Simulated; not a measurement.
# SiGe2H+ (triplet): correlated methods under varied settings

What do other methods and options give for SiGe2H+ (triplet) at this geometry, and how long do they take?

Program: an electronic-structure code, Gaussian basis. Level of theory: the settings change from run to run. These are calculated values, not measurements.

27 further runs of the same task are left out: 13 that didn't finish, 14 set aside as unsound or not needed. Runs told in other sessions of the task aren't counted.

## 1. What is computed

The geometry is a PBE0/def2-TZVP stationary point (not a proven minimum) of the parent state, kept for this charge and spin. No spin-orbit coupling is included. The filled d shell of Ge may be among the frozen orbitals whatever the setting's name suggests.

4 atoms, charge 1, spin multiplicity 3.

Atoms are counted from 1 here; the program's logs count them from 0.

Bond lengths: Ge1–Ge2 2.396 Å, Ge2–Si3 2.335 Å, Si3–H4 1.535 Å. Angles: Ge1–Ge2–Si3 171.6°, Ge2–Si3–H4 83.1°.

## 2. BCCD(T) on ROHF/cc-pVDZ

in.yaml

```yaml
crystal:
  periodic: [false, false, false]
  atoms:
    - {symbol: Ge, position_ang: [-0.000015, -0.338275, 2.950562]}
    - {symbol: Ge, position_ang: [-0.000058, -0.237035, 0.556558]}
    - {symbol: Si, position_ang: [-0.000003, -0.479908, -1.765641]}
    - {symbol: H, position_ang: [0.000075, 1.055218, -1.741479]}
basis:
  gaussian: {orbitals: cc-pVDZ, point_charges: [{charge: -0.50, position_ang: [4.326, 0.685, -0.415]}]}
total_charge: 1
magnetization: {spin_polarized: false, initial_magnetization: 2}
correlation: {method: bccd_t, electrons: outside_noble_gas}
```

Run with:

```console
$ dft run in.yaml --threads 1 --pin off --events-out ev --progress --plain --max-ram 2393MiB
```

What it wrote:

```text
Functional definition: HF
  name "HF"
  cite "Fock, Z. Phys. 61, 126 (1930) doi:10.1007/BF01340294"
  parent pbe
  exchange = exact_x
  correlation = 0
886 factors; integrals over basis functions are off by at most 1.3e-3 eV
mean field evaluation 1: about -120814.7158 eV, gradient 1.1e1 eV
mean field evaluation 2: about -120814.7215 eV, gradient 1.1e1 eV
mean field evaluation 4: about -120816.0290 eV, gradient 2.2e0 eV
mean field evaluation 8: about -120816.1357 eV, gradient 2.3e-2 eV
mean field evaluation 16: about -120816.0243 eV, gradient 2.2e0 eV
mean field evaluation 32: about -120815.9658 eV, gradient 1.8e0 eV
mean field evaluation 64: about -120814.7583 eV, gradient 6.1e0 eV
mean field evaluation 96: about -120814.5477 eV, gradient 1.6e-2 eV
mean field evaluation 128: about -120814.5895 eV, gradient 3.2e-1 eV
mean field evaluation 160: about -120814.5475 eV, gradient 6.4e-3 eV
mean field evaluation 192: about -120815.0176 eV, gradient 6.5e-4 eV
mean field -120816.13574290 eV, -4439.9110964336 hartree, gradient 2.1e-6 eV, S^2 2.000000; 9 other end points of the search recorded, 0 dependent functions left out
mean field evaluation 224: about -120816.2097 eV, gradient 7.2e-1 eV
mean field evaluation 256: about -120815.7823 eV, gradient 3.9e0 eV
determinant -120816.13574290 eV, -4439.9110964336 hartree, with singles and doubles -120822.68595299 eV, -4440.1518122144 hartree
determinant -120815.01757292 eV, -4439.8700044446 hartree, with singles and doubles -120821.58511528 eV, -4440.1113571747 hartree
33 core orbitals not correlated: weight in the atoms' cores, before any rotation towards them, 1.000 or more for the frozen orbitals, at most 0.000 for the correlated occupied ones
reference -120816.13574290 eV, -4439.9110964336 hartree; 7, 5 occupied and 37, 39 virtual orbitals, 886 factors
second order -5.20775908 eV of doubles, -0.06208538 eV of singles
cycle   1  -6.53686213 eV  change    1.3e-2 eV  update   1.1e-2
cycle   2  -6.53651995 eV  change    3.4e-4 eV  update   4.6e-3
cycle   3  -6.53204935 eV  change    4.5e-3 eV  update   3.5e-3
cycle   4  -6.53098742 eV  change    1.1e-3 eV  update   2.3e-3
cycle   5  -6.53186448 eV  change   -8.8e-4 eV  update   1.1e-3
cycle   6  -6.53216894 eV  change   -3.0e-4 eV  update   5.7e-4
cycle   7  -6.53229415 eV  change   -1.3e-4 eV  update   3.1e-4
cycle   8  -6.53234041 eV  change   -4.6e-5 eV  update   1.7e-4
cycle   9  -6.53231742 eV  change    2.3e-5 eV  update   7.8e-5
cycle  10  -6.53230050 eV  change    1.7e-5 eV  update   3.8e-5
cycle  11  -6.53230072 eV  change   -2.1e-7 eV  update   2.1e-5
cycle  12  -6.53229826 eV  change    2.5e-6 eV  update   1.4e-5
perturbative correction -0.32654196 eV, -0.0120001956 hartree
Total energy: -120822.99458312 eV, -4440.1631541625 hartree
```

It took 51 s on 1 thread of Arm Neoverse V1, shared host.

From the report: correlation -6.8588 eV; largest double amplitude 0.08.

## 3. BCCD(T) on ROHF/STO-3G

in.yaml, as its differences from that of step 2:

```diff
@@ -8,5 +8,5 @@
 basis:
-  gaussian: {orbitals: cc-pVDZ, point_charges: [{charge: -0.50, position_ang: [4.326, 0.685, -0.415]}]}
+  gaussian: {orbitals: STO-3G}
 total_charge: 1
 magnetization: {spin_polarized: false, initial_magnetization: 2}
-correlation: {method: bccd_t, electrons: outside_noble_gas}
+correlation: {method: bccd_t, electrons: outside_noble_gas, diis_vectors: 12}
```

The command is unchanged.

What it wrote:

```text
Functional definition: HF
  name "HF"
  cite "Fock, Z. Phys. 61, 126 (1930) doi:10.1007/BF01340294"
  parent pbe
  exchange = exact_x
  correlation = 0
454 factors; integrals over basis functions are off by at most 2.1e-5 eV
mean field evaluation 1: about -119440.8818 eV, gradient 8.1e0 eV
mean field evaluation 2: about -119440.8982 eV, gradient 8.1e0 eV
mean field evaluation 4: about -119441.7187 eV, gradient 1.9e0 eV
mean field evaluation 8: about -119441.8627 eV, gradient 3.5e-1 eV
mean field evaluation 16: about -119441.7048 eV, gradient 2.0e0 eV
mean field evaluation 32: about -119440.7190 eV, gradient 2.0e-3 eV
mean field evaluation 64: about -119441.8612 eV, gradient 3.4e-1 eV
mean field evaluation 96: about -119438.3453 eV, gradient 9.9e0 eV
mean field evaluation 128: about -119438.6451 eV, gradient 2.3e-1 eV
mean field evaluation 160: about -119435.0595 eV, gradient 8.4e0 eV
mean field evaluation 192: about -119436.6168 eV, gradient 9.0e0 eV
mean field evaluation 224: about -119439.6414 eV, gradient 2.1e0 eV
mean field evaluation 256: about -119439.6721 eV, gradient 4.3e0 eV
mean field evaluation 288: about -119438.6552 eV, gradient 2.1e0 eV
mean field evaluation 320: about -119438.7447 eV, gradient 2.0e-3 eV
mean field -119441.86740787 eV, -4389.4076666335 hartree, gradient 3.2e-6 eV, S^2 2.000000; 13 other end points of the search recorded, 0 dependent functions left out
mean field evaluation 352: about -119441.7559 eV, gradient 1.6e0 eV
mean field evaluation 384: about -119441.9371 eV, gradient 1.5e-2 eV
mean field evaluation 416: about -119441.9373 eV, gradient 1.2e-2 eV
determinant -119441.86740787 eV, -4389.4076666335 hartree, with singles and doubles -119445.04249202 eV, -4389.5243488241 hartree
determinant -119440.71895086 eV, -4389.3654616170 hartree, with singles and doubles -119443.64988280 eV, -4389.4731713791 hartree
determinant -119440.04509340 eV, -4389.3406978123 hartree, with singles and doubles -119444.07140091 eV, -4389.4886618838 hartree
determinant -119439.78012970 eV, -4389.3309605757 hartree, with singles and doubles -119442.33309926 eV, -4389.4247804768 hartree
determinant -119439.25364798 eV, -4389.3116127295 hartree, with singles and doubles -119443.53019438 eV, -4389.4687729110 hartree
determinant -119438.74469246 eV, -4389.2929089590 hartree, with singles and doubles -119443.00401473 eV, -4389.4494361652 hartree
determinant -119438.64223765 eV, -4389.2891438143 hartree, with singles and doubles -119442.87464912 eV, -4389.4446820669 hartree
determinant -119438.60683339 eV, -4389.2878427316 hartree, with singles and doubles -119442.29333605 eV, -4389.4233192056 hartree
33 core orbitals not correlated, not the lowest: weight in the atoms' cores, before any rotation towards them, 0.688 or more for the frozen orbitals, at most 0.374 for the correlated occupied ones
reference -119441.86740787 eV, -4389.4076666335 hartree; 7, 5 occupied and 6, 8 virtual orbitals, 454 factors
second order -2.01785699 eV of doubles, -0.02951943 eV of singles
cycle   1  -3.18006521 eV  change   -5.0e-3 eV  update   2.9e-2
cycle   2  -3.16434687 eV  change    1.6e-2 eV  update   1.1e-2
cycle   3  -3.15264816 eV  change    1.2e-2 eV  update   7.5e-3
cycle   4  -3.15065540 eV  change    2.0e-3 eV  update   4.6e-3
cycle   5  -3.15159945 eV  change   -9.4e-4 eV  update   2.6e-3
cycle   6  -3.15208668 eV  change   -4.9e-4 eV  update   1.2e-3
cycle   7  -3.15221372 eV  change   -1.3e-4 eV  update   5.8e-4
cycle   8  -3.15224758 eV  change   -3.4e-5 eV  update   3.2e-4
cycle   9  -3.15221348 eV  change    3.4e-5 eV  update   2.0e-4
cycle  10  -3.15217488 eV  change    3.9e-5 eV  update   1.2e-4
cycle  11  -3.15217574 eV  change   -8.6e-7 eV  update   7.6e-5
cycle  12  -3.15215784 eV  change    1.8e-5 eV  update   4.3e-5
cycle  13  -3.15215574 eV  change    2.1e-6 eV  update   2.0e-5
cycle  14  -3.15216141 eV  change   -5.7e-6 eV  update   8.8e-6
perturbative correction -0.10934708 eV, -0.0040184312 hartree
Total energy: -119445.12891635 eV, -4389.5275248597 hartree
```

Run time: 12 s. Hardware: 1 thread of Arm Neoverse V1, shared host.

From the report: correlation -3.2615 eV; largest double amplitude 0.13.

## 4. HF (UHF)/STO-3G

in.yaml, as its differences from that of step 3:

```diff
@@ -10,3 +10,5 @@
 total_charge: 1
-magnetization: {spin_polarized: false, initial_magnetization: 2}
-correlation: {method: bccd_t, electrons: outside_noble_gas, diis_vectors: 12}
+magnetization: {spin_polarized: true, initial_magnetization: 2}
+hamiltonian: {xc: hf, pseudopotentials: {relativity: scalar}}
+accuracy: high
+output: {forces: true, orbitals: {seedname: orbitals}}
```

Launched as before.

What it wrote:

```text
Functional definition: HF
  name "HF"
  cite "Fock, Z. Phys. 61, 126 (1930) doi:10.1007/BF01340294"
  parent pbe
  exchange = exact_x
  correlation = 0
648 factors; integrals over basis functions are off by at most 1.3e-8 eV
mean field evaluation 1: about -120368.1588 eV, gradient 6.4e0 eV
mean field evaluation 2: about -120368.2050 eV, gradient 6.3e0 eV
mean field evaluation 4: about -120369.1093 eV, gradient 1.6e0 eV
mean field evaluation 8: about -120369.2874 eV, gradient 2.5e-1 eV
mean field evaluation 16: about -120369.2973 eV, gradient 2.0e-8 eV
mean field evaluation 32: about -120369.2969 eV, gradient 2.4e-2 eV
mean field evaluation 64: about -120369.2969 eV, gradient 2.4e-2 eV
mean field evaluation 96: about -120369.1571 eV, gradient 5.7e-1 eV
mean field evaluation 128: about -120368.9881 eV, gradient 1.3e0 eV
mean field evaluation 160: about -120365.4633 eV, gradient 6.1e0 eV
mean field evaluation 192: about -120369.2274 eV, gradient 3.8e-1 eV
mean field evaluation 224: about -120360.2292 eV, gradient 1.1e1 eV
mean field -120369.29725848 eV, -4423.4900850090 hartree, gradient 2.0e-8 eV, S^2 2.018700; 4 other end points of the search recorded, 0 dependent functions left out
the calculation of the forces begins
reference -120369.29725848 eV, -4423.4900850090 hartree; 40, 38 occupied and 6, 8 virtual orbitals, 648 factors
Total energy: -120369.29725848 eV, -4423.4900850090 hartree
Relativity: scalar
Atom 0 at    -0.000015    -0.338275     2.950562 Å, force     0.000070     0.090983    -1.545262 eV/Å
Atom 1 at    -0.000058    -0.237035     0.556558 Å, force    -0.000189    -0.244766     1.956653 eV/Å
Atom 2 at    -0.000003    -0.479908    -1.765641 Å, force     0.000173     1.827073    -0.127316 eV/Å
Atom 3 at     0.000075     1.055218    -1.741479 Å, force    -0.000053    -1.673290    -0.284075 eV/Å
Dipole moment:     0.000026     0.010310    -0.446029 e Å
```

Wall time 7.5 s (1 thread of Arm Neoverse V1, shared host).

From the report: ⟨S²⟩ of the determinant 2.019 (pure triplet: 2.00).

## 5. BCCD(T) on ROHF/6-31G

in.yaml

```yaml
crystal:
  periodic: [false, false, false]
  atoms:
    - {symbol: Ge, position_ang: [-0.000015, -0.338275, 2.950562]}
    - {symbol: Ge, position_ang: [-0.000058, -0.237035, 0.556558]}
    - {symbol: Si, position_ang: [-0.000003, -0.479908, -1.765641]}
    - {symbol: H, position_ang: [0.000075, 1.055218, -1.741479]}
basis:
  gaussian: {orbitals: 6-31G}
total_charge: 1
magnetization: {spin_polarized: false, initial_magnetization: 2}
hamiltonian: {pseudopotentials: {relativity: none}}
correlation: {method: bccd_t, electrons: outside_noble_gas}
```

Same command.

What it wrote:

```text
Functional definition: HF
  name "HF"
  cite "Fock, Z. Phys. 61, 126 (1930) doi:10.1007/BF01340294"
  parent pbe
  exchange = exact_x
  correlation = 0
674 factors; integrals over basis functions are off by at most 4.3e-4 eV
mean field evaluation 1: about -120795.3481 eV, gradient 1.0e1 eV
mean field evaluation 2: about -120795.4172 eV, gradient 1.0e1 eV
mean field evaluation 4: about -120796.5203 eV, gradient 2.2e0 eV
mean field evaluation 8: about -120796.6148 eV, gradient 3.2e-1 eV
mean field evaluation 16: about -120796.6256 eV, gradient 2.8e-6 eV
mean field evaluation 32: about -120796.5029 eV, gradient 1.2e0 eV
mean field evaluation 64: about -120795.5404 eV, gradient 5.8e-2 eV
mean field evaluation 96: about -120795.5424 eV, gradient 2.1e-1 eV
mean field evaluation 128: about -120791.9452 eV, gradient 9.0e0 eV
mean field evaluation 160: about -120795.3190 eV, gradient 4.5e-1 eV
mean field evaluation 192: about -120795.3566 eV, gradient 2.3e-1 eV
mean field evaluation 224: about -120795.5448 eV, gradient 4.4e-3 eV
mean field evaluation 256: about -120792.1998 eV, gradient 1.8e-2 eV
mean field evaluation 288: about -120794.5694 eV, gradient 2.2e-1 eV
mean field evaluation 320: about -120793.9415 eV, gradient 5.7e0 eV
mean field evaluation 352: about -120793.7699 eV, gradient 1.2e-1 eV
mean field evaluation 384: about -120794.5707 eV, gradient 6.9e-4 eV
mean field -120796.62555539 eV, -4439.1941102670 hartree, gradient 2.8e-6 eV, S^2 2.000000; 15 other end points of the search recorded, 0 dependent functions left out
mean field evaluation 416: about -120796.6924 eV, gradient 7.3e-4 eV
mean field evaluation 448: about -120796.5356 eV, gradient 1.3e0 eV
mean field evaluation 480: about -120796.6907 eV, gradient 5.4e-1 eV
determinant -120796.62555539 eV, -4439.1941102670 hartree, with singles and doubles -120800.58435296 eV, -4439.3395933944 hartree
determinant -120795.54479507 eV, -4439.1543930579 hartree, with singles and doubles -120799.53950832 eV, -4439.3011960621 hartree
determinant -120794.57066862 eV, -4439.1185945711 hartree, with singles and doubles -120799.28417678 eV, -4439.2918128011 hartree
determinant -120794.27277418 eV, -4439.1076471525 hartree, with singles and doubles -120797.70051506 eV, -4439.2336143063 hartree
determinant -120793.76962794 eV, -4439.0891568691 hartree, with singles and doubles -120798.23441827 eV, -4439.2532348875 hartree
33 core orbitals not correlated: weight in the atoms' cores, before any rotation towards them, 0.998 or more for the frozen orbitals, at most 0.001 for the correlated occupied ones
reference -120796.62555539 eV, -4439.1941102670 hartree; 7, 5 occupied and 33, 35 virtual orbitals, 674 factors
second order -2.90560404 eV of doubles, -0.03467585 eV of singles
cycle   1  -3.94992626 eV  change   -1.6e-1 eV  update   2.3e-2
cycle   2  -3.95249522 eV  change   -2.6e-3 eV  update   7.3e-3
cycle   3  -3.95032280 eV  change    2.2e-3 eV  update   4.3e-3
cycle   4  -3.95010070 eV  change    2.2e-4 eV  update   2.7e-3
cycle   5  -3.94984687 eV  change    2.5e-4 eV  update   1.6e-3
cycle   6  -3.94980514 eV  change    4.2e-5 eV  update   8.3e-4
cycle   7  -3.94987264 eV  change   -6.8e-5 eV  update   5.0e-4
cycle   8  -3.94990528 eV  change   -3.3e-5 eV  update   2.9e-4
cycle   9  -3.94988426 eV  change    2.1e-5 eV  update   1.7e-4
cycle  10  -3.94987209 eV  change    1.2e-5 eV  update   1.0e-4
cycle  11  -3.94987563 eV  change   -3.5e-6 eV  update   6.1e-5
cycle  12  -3.94987503 eV  change    6.0e-7 eV  update   3.4e-5
cycle  13  -3.94987418 eV  change    8.5e-7 eV  update   1.7e-5
cycle  14  -3.94987562 eV  change   -1.4e-6 eV  update   8.4e-6
perturbative correction -0.16206745 eV, -0.0059558689 hartree
Total energy: -120800.73749846 eV, -4439.3452213878 hartree
```

Run time: 42 s. Hardware: 1 thread of Arm Neoverse V1, shared host.

From the report: correlation -4.1119 eV; largest double amplitude 0.09.

## 6. NEVPT2(6,8)/STO-3G

in.yaml, as its differences from that of step 5:

```diff
@@ -8,6 +8,6 @@
 basis:
-  gaussian: {orbitals: 6-31G}
+  gaussian: {orbitals: STO-3G}
 total_charge: 1
 magnetization: {spin_polarized: false, initial_magnetization: 2}
-hamiltonian: {pseudopotentials: {relativity: none}}
-correlation: {method: bccd_t, electrons: outside_noble_gas}
+correlation: {method: sc_nevpt2, electrons: valence, active_space: {window: {electrons: 6, orbitals: 8}}}
+scf: {lower_state_search: light}
```

Launched as before.

What it wrote:

```text
Functional definition: HF
  name "HF"
  cite "Fock, Z. Phys. 61, 126 (1930) doi:10.1007/BF01340294"
  parent pbe
  exchange = exact_x
  correlation = 0
454 factors; integrals over basis functions are off by at most 2.1e-5 eV
mean field evaluation 1: about -119440.8818 eV, gradient 8.1e0 eV
mean field evaluation 2: about -119440.8982 eV, gradient 8.1e0 eV
mean field evaluation 4: about -119441.7187 eV, gradient 1.9e0 eV
mean field evaluation 8: about -119441.8627 eV, gradient 3.5e-1 eV
mean field evaluation 16: about -119441.8345 eV, gradient 4.9e-1 eV
mean field evaluation 32: about -119439.9253 eV, gradient 2.3e0 eV
mean field -119441.86740787 eV, -4389.4076666335 hartree, gradient 3.2e-6 eV, S^2 2.000000; 6 other end points of the search recorded, 0 dependent functions left out
reference -119441.86740787 eV, -4389.4076666335 hartree; 40, 38 occupied and 6, 8 virtual orbitals, 454 factors
state -119443.35100751 eV, -4389.4621879148 hartree
state -119443.35100751 eV, -4389.4621879148 hartree; corrected -119444.53145215 eV, -4389.5055684551 hartree
state -119443.21785221 eV, -4389.4572945479 hartree
state -119443.21785221 eV, -4389.4572945479 hartree; corrected -119444.52917061 eV, -4389.5054846100 hartree
state -119443.35100751 eV, -4389.4621879148 hartree; corrected -119444.53145215 eV, -4389.5055684551 hartree
2 active orbitals were swapped for others, from the solution at -119443.21750796 eV, -4389.4572818969 hartree to that at -119443.33871738 eV, -4389.4617362608 hartree; typed "places" are swapped only where nearly empty or full, and so, without "given_window_search", are "orbital_numbers", "shells" and a window whose orbitals a file names under [Active]
2 active orbitals were swapped for others, from the solution at -119443.33870893 eV, -4389.4617359504 hartree to that at -119443.35071043 eV, -4389.4621769972 hartree; typed "places" are swapped only where nearly empty or full, and so, without "given_window_search", are "orbital_numbers", "shells" and a window whose orbitals a file names under [Active]
Total energy: -119444.53145215 eV, -4389.5055684551 hartree
```

Wall time 18 s (1 thread of Arm Neoverse V1, shared host).

From the report: 3,136 determinants; active occupations 1.96, 1.93, 0.96, 0.96, 0.07, 0.07, 0.03, 0.03.

(Part 1 of 2 ends here.)
